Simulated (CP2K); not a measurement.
# SiHCl3 (trichlorosilane): PBE/TZV2P-MOLOPT-PBE-GTH (core potential), part 2 of 2

CP2K 2026.2. Earlier steps stand in the parts before.

### Step 3. The distorted shape

Contents of run.inp:

```
&GLOBAL
  PROJECT run
  RUN_TYPE ENERGY
  PRINT_LEVEL MEDIUM
&END

&FORCE_EVAL
  METHOD Quickstep
  &DFT
    BASIS_SET_FILE_NAME BASIS_MOLOPT_UZH
    POTENTIAL_FILE_NAME POTENTIAL_UZH
    CHARGE 0
    MULTIPLICITY 1
    &QS
      METHOD GPW
      EPS_DEFAULT 1.0E-10
    &END
    &MGRID
      CUTOFF 400
      REL_CUTOFF 50
      NGRIDS 4
    &END
    &POISSON
      PERIODIC NONE
      POISSON_SOLVER MULTIPOLE
    &END
    &SCF
      SCF_GUESS ATOMIC
      EPS_SCF 1.0E-06
      MAX_SCF 80
      ADDED_MOS 5
      &DIAGONALIZATION
        ALGORITHM STANDARD
      &END
      &MIXING
        METHOD PULAY_MIXING
        ALPHA 0.4
        NBUFFER 8
      &END
    &END
    &XC
      &XC_FUNCTIONAL PBE
      &END
    &END
    &PRINT
      &MOMENTS
        PERIODIC F
        REFERENCE COM
        MAX_MOMENT 1
      &END
      &MO ON
        ENERGIES T
        OCCUPATION_NUMBERS T
        NDIGITS 6
        &EACH
          QS_SCF 0
        &END
        ADD_LAST NUMERIC
      &END
      &HIRSHFELD OFF
      &END
    &END
  &END
  &SUBSYS
    &CELL
      ABC [angstrom] 9.8 11.7 9.6
      PERIODIC NONE
    &END
    &COORD
      UNIT bohr
      Cl     3.0457321    -4.0222839     2.5421578
      Si    -0.3032973    -2.9664184     0.9993099
      Cl     0.0334482     3.6541634    -0.9284035
      Cl    -1.0492100    -5.1544000    -2.0613473
      H     -2.3253231    -3.2808121     2.8752599
    &END
    &TOPOLOGY
      &CENTER_COORDINATES
      &END
    &END
    &KIND Cl
      BASIS_SET TZV2P-MOLOPT-PBE-GTH-q7
      POTENTIAL GTH-PBE-q7
    &END
    &KIND Si
      BASIS_SET TZV2P-MOLOPT-PBE-GTH-q4
      POTENTIAL GTH-PBE-q4
    &END
    &KIND H
      BASIS_SET TZV2P-MOLOPT-PBE-GTH-q1
      POTENTIAL GTH-PBE-q1
    &END
  &END
&END
```

The run is started by

```
OMP_NUM_THREADS=1 cp2k.psmp -i run.inp -o run.out
```

The program printed:

```text
CP2K| version string:                                       CP2K version 2026.2
 CP2K| Input file name                                                   run.inp

 GLOBAL| Basis set file name                                    BASIS_MOLOPT_UZH
 GLOBAL| Potential file name                                       POTENTIAL_UZH
 GLOBAL| Coordinate file name                                      __STD_INPUT__
 GLOBAL| Method name                                                        CP2K
 GLOBAL| Project name                                                        run
 GLOBAL| Run type                                                         ENERGY
 GLOBAL| FFT library                                                       FFTW3
 GLOBAL| Diagonalization library                                       ScaLAPACK
 GLOBAL| Global print level                                               MEDIUM
 GLOBAL| Total number of message passing processes                             1
 GLOBAL| Number of threads for this process                                    1
 GLOBAL| CPU model name                                                  UNKNOWN

 CELL| Volume [angstrom^3]:                                          1100.736000
 CELL| Vector a [angstrom]:       9.800     0.000     0.000   |a| =     9.800000
 CELL| Vector b [angstrom]:       0.000    11.700     0.000   |b| =    11.700000
 CELL| Vector c [angstrom]:       0.000     0.000     9.600   |c| =     9.600000
 CELL| Angle (b,c), alpha [degree]:                                    90.000000
 CELL| Angle (a,c), beta  [degree]:                                    90.000000
 CELL| Angle (a,b), gamma [degree]:                                    90.000000
 CELL| Numerically orthorhombic:                                             YES
 CELL| Periodicity                                                          NONE

 GENERATE|  Preliminary Number of Bonds generated:                             0
 GENERATE|  Achieved consistency in connectivity generation.

 PW_GRID| Information for grid number                                          1
 PW_GRID| Cutoff [a.u.]                                                     23.3
 PW_GRID| spherical cutoff:                                                   NO
 PW_GRID|   Bounds   1              0      49                Points:          50
 PW_GRID|   Bounds   2              0      49                Points:          50
 PW_GRID|   Bounds   3              0      49                Points:          50
 PW_GRID| Volume element (a.u.^3)  0.5943E-01     Volume (a.u.^3)      7428.1348
 PW_GRID| Grid span                                                    HALFSPACE

 DFT| Spin restricted Kohn-Sham (RKS) calculation                            RKS
 DFT| Multiplicity                                                             1
 DFT| Number of spin states                                                    1
 DFT| Charge                                                                   0
 DFT| Self-interaction correction (SIC)                                       NO
 DFT| Cutoffs: density                                              1.000000E-10
 DFT|          gradient                                             1.000000E-10
 DFT|          tau                                                  1.000000E-10
 DFT|          cutoff_smoothing_range                               0.000000E+00
 DFT| XC density smoothing                                                  NONE
 DFT| XC derivatives                                                          PW

 FUNCTIONAL| PBE:

 QS| Method:                                                                 GPW
 QS| Density plane wave grid type                        NON-SPHERICAL FULLSPACE
 QS| Number of grid levels:                                                    4
 QS| Density cutoff [a.u.]:                                                200.0
 QS| Multi grid cutoff [a.u.]: 1) grid level                               200.0
 QS|                           2) grid level                                66.7
 QS|                           3) grid level                                22.2
 QS|                           4) grid level                                 7.4
 QS| Grid level progression factor:                                          3.0
 QS| Relative density cutoff [a.u.]:                                        25.0
 QS| Interaction thresholds: eps_pgf_orb:                                1.0E-05
 QS|                         eps_filter_matrix:                          0.0E+00
 QS|                         eps_core_charge:                            1.0E-12
 QS|                         eps_rho_gspace:                             1.0E-10
 QS|                         eps_rho_rspace:                             1.0E-10
 QS|                         eps_gvg_rspace:                             1.0E-05
 QS|                         eps_ppl:                                    1.0E-02
 QS|                         eps_ppnl:                                   1.0E-07

 ATOMIC KIND INFORMATION

  1. Atomic kind: Cl                                    Number of atoms:       3

     Orbital Basis Set                                   TZV2P-MOLOPT-PBE-GTH-q7

       Number of orbital shell sets:                                           1
       Number of orbital shells:                                               9
       Number of primitive Cartesian functions:                                4
[... 129 lines left out ...]
  Step     Update method      Time    Convergence         Total energy    Change
[... 1 line left out ...]
  Decoupling Energy:                                               0.0000294851
[... 1 line left out ...]
  Decoupling Energy:                                               0.0001501912
[... 1 line left out ...]
  Decoupling Energy:                                               0.0006969182
[... 1 line left out ...]
  Decoupling Energy:                                               0.0007163802
[... 1 line left out ...]
  Decoupling Energy:                                               0.0008837405
[... 1 line left out ...]
  Decoupling Energy:                                               0.0008969492
[... 1 line left out ...]
  Decoupling Energy:                                               0.0009615005
[... 1 line left out ...]
  Decoupling Energy:                                               0.0010218714
[... 1 line left out ...]
  Decoupling Energy:                                               0.0010522551
[... 1 line left out ...]
  Decoupling Energy:                                               0.0010653281
[... 1 line left out ...]
  Decoupling Energy:                                               0.0010717515
[... 1 line left out ...]
  Decoupling Energy:                                               0.0010732904
[... 1 line left out ...]
  Decoupling Energy:                                               0.0010743991
[... 1 line left out ...]
  Decoupling Energy:                                               0.0010748422
[... 1 line left out ...]
  Decoupling Energy:                                               0.0010747687
[... 1 line left out ...]
  Decoupling Energy:                                               0.0010747617
[... 1 line left out ...]
  Decoupling Energy:                                               0.0010747868
[... 1 line left out ...]
  Decoupling Energy:                                               0.0010748066
[... 1 line left out ...]
  Decoupling Energy:                                               0.0010748133
[... 2 lines left out ...]
  *** SCF run converged in    19 steps ***

  Electronic density on regular grids:        -26.0000000000        0.0000000000
  Core density on regular grids:               25.9999999974       -0.0000000026
  Total charge density on r-space grids:       -0.0000000026
  Total charge density g-space grids:          -0.0000000026

  Overlap energy of the core charge distribution:               0.00000001620397
  Self energy of the core charge distribution:               -112.76972987093582
  Core Hamiltonian energy:                                     25.60415884536347
  Hartree energy:                                              47.86884126187641
  Exchange-correlation energy:                                -10.16324347283165

  Total energy:                                               -49.45997322032362

 MO| EIGENVALUES AND OCCUPATION NUMBERS
 MO|
 MO|  Index      Eigenvalue [a.u.]        Eigenvalue [eV]             Occupation
 MO|      1              -0.835994             -22.748551               2.000000
 MO|      2              -0.813072             -22.124828               2.000000
 MO|      3              -0.666436             -18.134652               2.000000
[... 14 lines of this table left out ...]
 MO|     18               0.019298               0.525137               0.000000
 MO| Sum:                                                              26.000000
 MO| E(Fermi):           -0.223036 a.u.         -6.069113 eV
 MO| Band gap:            0.014603 a.u.          0.397369 eV

 !-----------------------------------------------------------------------------!
                     Mulliken Population Analysis

 #  Atom  Element  Kind  Atomic population                           Net charge
       1     Cl       1          7.143449                             -0.143449
       2     Si       2          3.305083                              0.694917
       3     Cl       1          7.395005                             -0.395005
       4     Cl       1          7.143164                             -0.143164
       5     H        3          1.013299                             -0.013299
 # Total charge                             26.000000                 -0.000000

 !-----------------------------------------------------------------------------!

 ELECTRIC/MAGNETIC MOMENTS
  Reference Point [Bohr]              9.35058234      9.72007681      8.77517558
  Charges
    Electronic=    -26.00000000    Core=    26.00000000    Total=    -0.00000000
  Dipoles are based on the traditional operator.
  Dipole moment [Debye]
    X= -0.5512528E+00 Y= -0.6021892E+01 Z=  0.1990776E+01  Total=      6.3663379

 ENERGY| Total FORCE_EVAL ( QS ) energy [hartree]            -49.459973220323619

 MEMORY| Estimated peak process memory [MiB]                                1450

 -------------------------------------------------------------------------------
 ----                             MULTIGRID INFO                            ----
 -------------------------------------------------------------------------------
 count for grid        1:           9138          cutoff [a.u.]          200.00
 count for grid        2:          17924          cutoff [a.u.]           66.67
 count for grid        3:          10774          cutoff [a.u.]           22.22
 count for grid        4:           4428          cutoff [a.u.]            7.41
 total gridlevel count  :          42264

 -------------------------------------------------------------------------------
 -                                                                             -
 -                                T I M I N G                                  -
 -                                                                             -
 -------------------------------------------------------------------------------
 SUBROUTINE                       CALLS  ASD         SELF TIME        TOTAL TIME
                                MAXIMUM       AVERAGE  MAXIMUM  AVERAGE  MAXIMUM
 CP2K                                 1  1.0    0.074    0.074   26.879   26.879
 qs_energies                          1  2.0    0.000    0.000   26.307   26.307
 scf_env_do_scf                       1  3.0    0.000    0.000   25.779   25.779
 scf_env_do_scf_inner_loop           19  4.0    0.002    0.002   25.779   25.779
 qs_ks_update_qs_env                 19  5.0    0.000    0.000   20.483   20.483
 rebuild_ks_matrix                   19  6.0    0.000    0.000   20.481   20.481
 qs_ks_build_kohn_sham_matrix        19  7.0    0.002    0.002   20.481   20.481
 qs_vxc_create                       19  8.0    0.000    0.000   16.361   16.361
 xc_vxc_pw_create                    19  9.0    0.182    0.182   16.361   16.361
 fft_wrap_pw1pw2                    347 10.1    0.006    0.006   14.408   14.408
 fft_wrap_pw1pw2_200                230 11.4    0.084    0.084   13.916   13.916
 xc_rho_set_and_dset_create          19 10.0    0.123    0.123   10.403   10.403
 fft3d_s                            348 12.1    9.286    9.286    9.295    9.295
 xc_pw_derive                       114 11.0    0.001    0.001    7.712    7.712
 xc_functional_eval                  19 11.0    0.000    0.000    7.194    7.194
 -------------------------------------------------------------------------------

 -------------------------------------------------------------------------------
```

Run time: 27 s. Hardware: 1 thread of Arm Neoverse V1, shared host; peak memory 1.4 GiB.

### Step 4. Results

The summary covers parts 1 to 2.

Level: PBE/TZV2P-MOLOPT-PBE-GTH (core potential).

| quantity | value |
| --- | --- |
| first shape: total energy | -49.59834 Eh |
| first shape: dipole moment | 0.76 D |
| first shape: HOMO energy | -7.95 eV |
| first shape: LUMO energy | -1.13 eV |
| first shape: HOMO–LUMO gap | 6.82 eV |
| distorted shape: total energy | -49.45997 Eh |
| distorted shape: dipole moment | 6.37 D |
| distorted shape: HOMO energy | -6.07 eV |
| distorted shape: LUMO energy | -5.67 eV |
| distorted shape: HOMO–LUMO gap | 0.40 eV |
| energy change with the Si2–Cl3 bond stretched from 2.030 to 3.653 Å | 3.765 eV |

One bond (distorted shape) is far stretched, which a spin-restricted single reference describes badly; a broken-symmetry solution may lie lower. With the Si2–Cl3 bond stretched from 2.030 to 3.653 Å the energy rises by 3.77 eV (87 kcal/mol). The first shape isn't relaxed at this level, so the change isn't measured from a minimum. A restricted reference can't describe the breaking bond well at this length. Experiment gives 0.86 D for the dipole moment (NIST CCCBDB), so the computed value is 0.10 D (12 %) too low.
